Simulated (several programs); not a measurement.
# SrZn₂N₂ (P-3m1) from semi-empirical methods to plane-wave DFT

SrZn₂N₂ (P-3m1) from a database of computed structures, relaxed with r2SCAN in the unnamed code, was computed with several methods. Space group P-3m1 (No. 164), trigonal; conventional cell a = 3.527 Å, c = 6.224 Å, 13.41 Å³ an atom. Sr is surrounded by 6 N at 2.67 Å; Zn is surrounded by 4 N at 2.12–2.19 Å; N is surrounded by 4 Zn at 2.12–2.19 Å and 3 Sr at 2.67 Å. Calculated for a static, non-magnetic cell.

```
Sr Zn N
1.0
     3.52738    0.00000    0.00000
    -1.76369    3.05480    0.00000
     0.00000    0.00000    6.22432
Sr Zn N
1 2 2
Direct
  0.00000 0.00000 0.50000
  0.66667 0.33333 0.12860
  0.33333 0.66667 0.87140
  0.66667 0.33333 0.77684
  0.33333 0.66667 0.22316
```

Gaps and times are for a single point on this cell; volume and bulk modulus come from each method's own relaxation or energy curve at fixed shape, which is too stiff where a cell has free coordinates or axes. Times are rough, from shared hosts (Arm Neoverse V1), and each method has its own mesh and cell size. A dagger marks a closed or tiny gap in a crystal that DFT finds insulating: a failure of the method or a wrong SCF state. A double dagger marks a value from a curve with shape and coordinates held. The energy curve of GFN1-xTB (tblite) is jagged, so its SCF state, and with it the gap, is in doubt. PM6 (MOPAC), PM7 (MOPAC), GFN1-xTB (tblite), GFN2-xTB (tblite) treat a cluster of cells at its zone centre, which samples few k points: where these miss a band edge, the gap comes out too large for that reason alone. Gaps from k meshes are read at a limited set of points (mesh, symmetry points, PBE's band edges), so each method's own least gap may be somewhat smaller. xTB and the PM methods were fitted mostly to molecules, and can miss a solid's gap by electronvolts. Minimal bases can be far off for gaps. Times of the plane-wave rungs are withheld (a dash), since they come from other jobs, hosts and meshes; the meshes of hybrids and Hartree-Fock don't converge their gaps to the digits shown. GLLB-SC's gap includes the derivative discontinuity. d marks a direct gap, i an indirect one (no mark: not told apart), a dash a value that wasn't computed or didn't pass its checks.

```
                          method              kind  gap (eV)  own volume (Å³/atom)  bulk modulus (GPa)  atoms computed  processor time
                          PBEsol         semilocal         –                 13.17                   –               5               –
light PBE (260 eV, its own mesh)  light plane-wave    0.58 d                     –                   –               5           1.7 s
                     PM7 (MOPAC)    semi-empirical      0.75                     –                   –         cluster               –
               GFN1-xTB (tblite)     tight binding      1.29                     –                   –         cluster               –
                             LDA         semilocal    0.55 d                 12.72                   –               5               –
                             PBE         semilocal    0.56 d                 13.80                111‡               5               –
               GFN2-xTB (tblite)     tight binding     0.00†                     –                   –         cluster               –
                  PBE/SZV (CP2K)       small basis     0.00†                     –                   –               5               –
                          r2SCAN         semilocal    0.94 d                 13.41                126‡               5               –
                     PM6 (MOPAC)    semi-empirical      3.51                     –                   –         cluster               –
                 PBE/DZVP (CP2K)       small basis    0.50 d                13.99‡                109‡               5               –
                         LC-ωPBE            hybrid    6.58 d                     –                   –               5               –
                  GLLB-SC (GPAW)   model potential      1.22                     –                   –               5               –
                         PBE+SOC         semilocal    0.56 d                     –                   –               5               –
                            PBE0            hybrid    2.31 d                     –                   –               5               –
                           HSE06            hybrid    1.66 d                     –                   –               5               –
                        DDH-PBE0            hybrid    1.35 d                     –                   –               5               –
```

Against HSE06 (1.66 eV) and with closed or daggered gaps left aside, the nearest gap at the points sampled is that of DDH-PBE0 (-0.30 eV) and the farthest that of LC-ωPBE (+4.93 eV). HSE06 is only a yardstick of convenience, and nearness to it can be luck.

Volumes against r2SCAN's: PBEsol -1.8 %, LDA -5.2 %, PBE +2.9 %.

Only the rows marked +SOC include spin-orbit coupling.
